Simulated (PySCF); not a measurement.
**CBr2Cl2 (dibromodichloromethane): levels of theory compared**

Wanted: a comparison of 6 runs (BHLYP/6-31G*, M06-2X/6-31G*, M06-L/6-31G*, PBE/6-31G*, revPBE/6-31G*, wB97X/6-31G*) of CBr2Cl2 (dibromodichloromethane). 

The results are computed with PySCF 2.14.0.

1 further run of the same task is left out (set aside as unsound or not needed).

**1. The molecule**

The species is CBr2Cl2 (5 atoms), meant as a singlet with charge 0. SMILES: `ClC(Cl)(Br)Br`. Geometry: relaxed at PBE0-D4/def2-TZVP.

Bond lengths: Cl1–C2 1.755 Å, C2–Cl3 1.755 Å, C2–Br4 1.940 Å, C2–Br5 1.940 Å. Angles: Cl1–C2–Cl3 109.9°, Cl1–C2–Br4 109.5°, Cl1–C2–Br5 109.5°, Cl3–C2–Br4 109.5°, Cl3–C2–Br5 109.5°, Br4–C2–Br5 109.1°.

**2. The energy at BHLYP/6-31G(d) (spherical functions) (run 1)**

The input, run.py:

```python
from pyscf import gto, dft

molecule = gto.M(
    atom='''
Cl   0.575900  -0.931900   1.411700
C   -0.009600  -0.014800   0.034300
Cl  -1.436900   0.900100   0.488900
Br  -0.454900  -1.231600  -1.410000
Br   1.375400   1.204500  -0.566200
''',
    max_memory=1860,
    basis='6-31g*',
    verbose=3,
    spin=0,
)

ks = dft.RKS(molecule)
ks.xc = 'bhandhlyp'
ks.conv_tol = 1e-10
ks.grids.level = 5
ks.kernel()
if not ks.converged:
    ks = ks.newton().run(ks.mo_coeff, ks.mo_occ)

energy = ks.e_tot
print('E = %.10f Eh' % energy)
```

Launch:

```bash
$ OMP_NUM_THREADS=1 python run.py
```

The program printed:

```text
converged SCF energy = -6106.07127278085
E = -6106.0712727809 Eh
```

It took 32 s on 1 thread of Intel Xeon at 2.70GHz, shared host; peak memory 0.66 GiB.

**3. A single-point energy at M06-2X/6-31G(d) (spherical functions) (run 2)**

The input, run.py:

```python
from pyscf import gto, dft

system = gto.M(
    atom='''
Cl       0.575900      -0.931900       1.411700
C       -0.009600      -0.014800       0.034300
Cl      -1.436900       0.900100       0.488900
Br      -0.454900      -1.231600      -1.410000
Br       1.375400       1.204500      -0.566200
''',
    verbose=3,
    spin=0,
    max_memory=1860,
    basis='6-31g*',
)

mf = dft.RKS(system)
mf.xc = 'm06-2x'
mf.grids.level = 5
mf.conv_tol = 1e-10
mf.kernel()
if not mf.converged:
    mf = mf.newton().run(mf.mo_coeff, mf.mo_occ)

e_final = mf.e_tot
print(f'total energy: {e_final:.8f} hartree')
```

Launch:

```bash
$ OMP_NUM_THREADS=1 python run.py
```

The program printed:

```text
converged SCF energy = -6106.1231608251
total energy: -6106.12316083 hartree
```

It took 49 s on 1 thread of Intel Xeon at 2.70GHz, shared host; peak memory 0.67 GiB.

Runs 3 to 4 aren't shown in full; the table further down has their settings and results.

**4. The energy at revPBE/6-31G(d) (spherical functions) (run 5)**

The input, input.py:

```python
from pyscf import gto, dft

molecule = gto.Mole()
molecule.atom = '''
Cl     1.088293    -1.761036     2.667726
C     -0.018141    -0.027968     0.064818
Cl    -2.715347     1.700942     0.923887
Br    -0.859636    -2.327387    -2.664514
Br     2.599129     2.276175    -1.069963
'''
molecule.max_memory = 1860
molecule.spin = 0
molecule.unit = 'bohr'
molecule.verbose = 3
molecule.basis = '6-31g*'
molecule.build()

ks = dft.RKS(molecule)
ks.xc = 'revpbe'
ks.grids.level = 5
ks.conv_tol = 1e-10
ks.kernel()
if not ks.converged:
    ks = ks.newton().run(ks.mo_coeff, ks.mo_occ)

e_final = ks.e_tot
print('E(%s) = %.9f' % ('REVPBE', e_final))
```

Launch:

```bash
$ OMP_NUM_THREADS=1 python input.py
```

The program printed:

```text
converged SCF energy = -6105.50800723277
E(REVPBE) = -6105.508007233
```

Run time: 39 s. Hardware: 1 thread of Intel Xeon at 2.70GHz, shared host; peak memory 0.66 GiB.

**5. The energy at wB97X/6-31G(d) (spherical functions) (run 6)**

The input, run.py:

```python
from pyscf import gto, dft

system = gto.M(
    atom=[
    ('Cl', (0.575900, -0.931900, 1.411700)),
    ('C', (-0.009600, -0.014800, 0.034300)),
    ('Cl', (-1.436900, 0.900100, 0.488900)),
    ('Br', (-0.454900, -1.231600, -1.410000)),
    ('Br', (1.375400, 1.204500, -0.566200)),
],
    spin=0,
    charge=0,
    max_memory=1860,
    basis='6-31g*',
    verbose=4,
)

mf = dft.RKS(system, xc='wb97x')
mf.conv_tol = 1e-10
mf.grids.level = 5
mf.kernel()
if not mf.converged:
    mf = mf.newton().run(mf.mo_coeff, mf.mo_occ)

energy = mf.e_tot
print('Final energy', energy)
```

Launch:

```bash
$ OMP_NUM_THREADS=1 python run.py
```

The program printed:

```text
PySCF version 2.14.0

[INPUT] num. atoms = 5
[INPUT] num. electrons = 110
[INPUT] charge = 0
[INPUT] spin (= nelec alpha-beta = 2S) = 0
[INPUT] symmetry False subgroup None
[INPUT] Mole.unit = angstrom
[INPUT] Symbol           X                Y                Z      unit          X                Y                Z       unit  Magmom
[INPUT]  1 Cl     0.575900000000  -0.931900000000   1.411700000000 AA    1.088293275137  -1.761035775482   2.667726370048 Bohr   0.0
[INPUT]  2 C     -0.009600000000  -0.014800000000   0.034300000000 AA   -0.018141370796  -0.027967946644   0.064817606073 Bohr   0.0
[INPUT]  3 Cl    -1.436900000000   0.900100000000   0.488900000000 AA   -2.715347468388   1.700942484721   0.923887102300 Bohr   0.0
[INPUT]  4 Br    -0.454900000000  -1.231600000000  -1.410000000000 AA   -0.859636414065  -2.327386695014  -2.664513835637 Bohr   0.0
[INPUT]  5 Br     1.375400000000   1.204500000000  -0.566200000000 AA    2.599129311727   2.276175117039  -1.069962931729 Bohr   0.0

nuclear repulsion = 851.445547761582
number of shells = 46
number of NR pGTOs = 319
number of NR cGTOs = 114
basis = 6-31g*
ecp = {}

******** <class 'pyscf.dft.rks.RKS'> ********
method = RKS
initial guess = minao
damping factor = 0
level_shift factor = 0
DIIS = <class 'pyscf.scf.diis.CDIIS'>
diis_start_cycle = 1
diis_space = 8
diis_damp = 0
SCF conv_tol = 1e-10
SCF conv_tol_grad = None
SCF max_cycles = 50
direct_scf = True
direct_scf_tol = 1e-13
XC library pyscf.dft.libxc version 7.0.0
    S. Lehtola, C. Steigemann, M. J.T. Oliveira, and M. A.L. Marques.,  SoftwareX 7, 1–5 (2018)
XC functionals = wb97x
radial grids:
    Treutler-Ahlrichs [JCP 102, 346 (1995); DOI:10.1063/1.469408] (M4) radial grids

becke partition: Becke, JCP 88, 2547 (1988); DOI:10.1063/1.454033
pruning grids: <function nwchem_prune>
grids dens level: 5
symmetrized grids: False
atomic radii adjust function: <function treutler_atomic_radii_adjust>
small_rho_cutoff = 0
Set gradient conv threshold to 1e-05
Initial guess from minao.
tot grids = 218552
init E= -6104.71612056494
  HOMO = -0.350958407442688  LUMO = -0.0739724442854586  gap/eV = 7.53717
cycle= 1 E= -6105.92962202468  delta_E= -1.21  |g|= 0.907  |ddm|=  2.6
  HOMO = -0.423137780863504  LUMO = -0.129367665942825  gap/eV = 7.99389
cycle= 2 E= -6105.73915312871  delta_E= 0.19  |g|= 1.39  |ddm|= 1.79
  HOMO = -0.395681541223646  LUMO = -0.0124371719676919  gap/eV = 10.42861
cycle= 3 E= -6106.16479365748  delta_E= -0.426  |g|= 0.0679  |ddm|= 0.992
  HOMO = -0.393598812683382  LUMO = -0.000438584755294791  gap/eV = 10.69843
cycle= 4 E= -6106.16593655031  delta_E= -0.00114  |g|= 0.0268  |ddm|= 0.103
  HOMO = -0.394919341980943  LUMO = 0.000854690948846049  gap/eV = 10.76956
cycle= 5 E= -6106.16605493811  delta_E= -0.000118  |g|= 0.00495  |ddm|= 0.0329
  HOMO = -0.394611506898881  LUMO = 0.00143417593171158  gap/eV = 10.77695
cycle= 6 E= -6106.16607249871  delta_E= -1.76e-05  |g|= 0.000973  |ddm|= 0.0205
  HOMO = -0.394713480093222  LUMO = 0.00137845569437189  gap/eV = 10.77821
cycle= 7 E= -6106.16607322043  delta_E= -7.22e-07  |g|= 0.000258  |ddm|= 0.00341
  HOMO = -0.394727149020317  LUMO = 0.00140305384063488  gap/eV = 10.77925
cycle= 8 E= -6106.16607327634  delta_E= -5.59e-08  |g|= 5.46e-05  |ddm|= 0.000982
  HOMO = -0.394721759196647  LUMO = 0.00141007600832044  gap/eV = 10.77930
cycle= 9 E= -6106.16607327825  delta_E= -1.92e-09  |g|= 1.31e-05  |ddm|= 0.000168
  HOMO = -0.39472161818757  LUMO = 0.00140863250259304  gap/eV = 10.77925
cycle= 10 E= -6106.16607327834  delta_E= -9.09e-11  |g|= 3.9e-06  |ddm|= 3.57e-05
  HOMO = -0.394722685733035  LUMO = 0.00140824179319399  gap/eV = 10.77927
Extra cycle  E= -6106.16607327836  delta_E= -2e-11  |g|= 2.34e-06  |ddm|= 1.22e-05
converged SCF energy = -6106.16607327836
Final energy -6106.166073278364
```

Wall time 90 s (1 thread of Intel Xeon at 2.70GHz, shared host); peak memory 0.66 GiB.

**6. All runs side by side**

```
run                                level   energy (Eh)  dipole moment (D)  HOMO energy (eV)  LUMO energy (eV)  wall time
  1   BHLYP/6-31G* (spherical functions)  -6106.071273               0.12             -9.55             -1.15       32 s
  2  M06-2X/6-31G* (spherical functions)  -6106.123161               0.06             -9.68             -1.34       49 s
  3   M06-L/6-31G* (spherical functions)  -6105.906430               0.29             -7.31             -2.95       63 s
  4     PBE/6-31G* (spherical functions)  -6104.936839               0.00             -7.02             -3.16       39 s
  5  revPBE/6-31G* (spherical functions)  -6105.508007               0.01             -6.98             -3.09       39 s
  6   wB97X/6-31G* (spherical functions)  -6106.166073               0.20            -10.74              0.04       90 s
```

**7. Outcome**

```
            quantity           value
 run 6: total energy  -6106.16607 Eh
run 6: dipole moment          0.20 D
  run 6: HOMO energy       -10.74 eV
  run 6: LUMO energy         0.04 eV
run 6: HOMO–LUMO gap        10.78 eV
```

In words: The dipole moment (its size) runs from 0.00 D (PBE/6-31G*) to 0.29 D (M06-L/6-31G*). The HOMO–LUMO gap runs from 3.86 eV (PBE/6-31G*) to 10.78 eV (wB97X/6-31G*). Totals of different functionals can't be ranked against each other. All runs together took 5.2 min, the longest 90 s.
